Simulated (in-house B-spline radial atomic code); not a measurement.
# Ru: ionisation energy by several methods

Aim: the ionisation energy of Ru by several methods, each as the difference of two self-consistent energies (Ru and the next ion, [Kr] 4d7).

The numbers are computed with in-house B-spline radial atomic code version 1 (Dirac-Coulomb, several functionals; spherical all-electron atom at the radial basis limit), except any that are marked as measured or tabulated.

### Step 1. What is computed

| Property | Result |
| --- | --- |
| element | ruthenium (Z = 44) |
| charge | 0 |
| electrons | 44 |
| configuration | [Kr] 4d7 5s1 |
| nucleus | Fermi, rms radius 4.481 fm |

Outer shells as boxes (Hund's rule):

[Kr] 4d7 5s1
```
[Kr] core
4d [↑↓][↑↓][↑ ][↑ ][↑ ]
5s [↑ ]
```

The boxes only draw the filling; these runs are spin-restricted and spherical.

### Step 2. PBE, a GGA

Input settings:

```ini
Z = 44
electrons = 44.0
configuration = [Kr] 4d7 5s1
hamiltonian = dirac
method = pbe,pbe
spin_polarised = False
nucleus = fermi
rms_radius = 4.4809
mass_number = 102
atomic_mass = 101.904340312
speed_of_light = 137.035999084
```

### Step 3. relativistic LDA

Settings: those of step 2 with these lines changed.

```diff
@@ -4,3 +4,3 @@
 hamiltonian = dirac
-method = pbe,pbe
+method = lda_x_rel,vwn
 spin_polarised = False
```

### Step 4. BP86, a GGA

Settings: those of step 3 with these lines changed.

```diff
@@ -4,3 +4,3 @@
 hamiltonian = dirac
-method = lda_x_rel,vwn
+method = b88,p86
 spin_polarised = False
```

### Step 5. PBEsol, a GGA

Settings: those of step 4 with these lines changed.

```diff
@@ -4,3 +4,3 @@
 hamiltonian = dirac
-method = b88,p86
+method = pbesol
 spin_polarised = False
```

### Step 6. AM05, a GGA

Settings: those of step 5 with these lines changed.

```diff
@@ -4,3 +4,3 @@
 hamiltonian = dirac
-method = pbesol
+method = am05
 spin_polarised = False
```

### Step 7. LDA (PW92)

Settings: those of step 6 with these lines changed.

```diff
@@ -4,3 +4,3 @@
 hamiltonian = dirac
-method = am05
+method = lda,pw
 spin_polarised = False
```

The tabulated ionisation energy is 7.3605 ± 5e-05 eV (measured; NIST Atomic Spectra Database). What does each method give, and which comes nearest?

As calculated:

| method | rung | total energy (hartree) | ΔSCF (eV) | −ε highest (eV) | ΔSCF less tabulated (eV) |
| --- | --- | --- | --- | --- | --- |
| relativistic LDA | LDA | -4521.4711 | 7.584 | 4.493 (5s1/2) | +0.223 |
| LDA (PW92) | LDA | -4526.9895 | 7.606 | 4.511 (5s1/2) | +0.246 |
| PBE | GGA | -4531.4648 | 7.294 | 4.240 (5s1/2) | -0.067 |
| BP86 | GGA | -4532.4029 | 7.470 | 4.431 (5s1/2) | +0.109 |
| PBEsol | GGA | -4529.1451 | 7.301 | 4.269 (5s1/2) | -0.060 |
| AM05 | GGA | -4527.1934 | 7.248 | 4.209 (5s1/2) | -0.112 |

What this shows: Tables give 7.3605 ± 5e-05 eV (measured; NIST Atomic Spectra Database) for the ionisation energy. PBEsol misses by -0.060 eV, the least, and LDA (PW92) by +0.246 eV (3.3 %), the most. PBE is off by -0.067 eV. Open shells are averaged (over orientations, and over spins where the run is restricted), while tables refer to the lowest levels. For the semilocal functionals minus the highest level recovers only 58 to 59 % of their own ΔSCF value, a mark of self-interaction.

**Sources of the measured values.**

From NIST Atomic Spectra Database: ionisation energy of Ru 7.3605 eV.

Cost: 6 timed runs behind this took 3.1 to 3.2 s of wall time each (median 3.2 s), on one thread (processor not recorded).
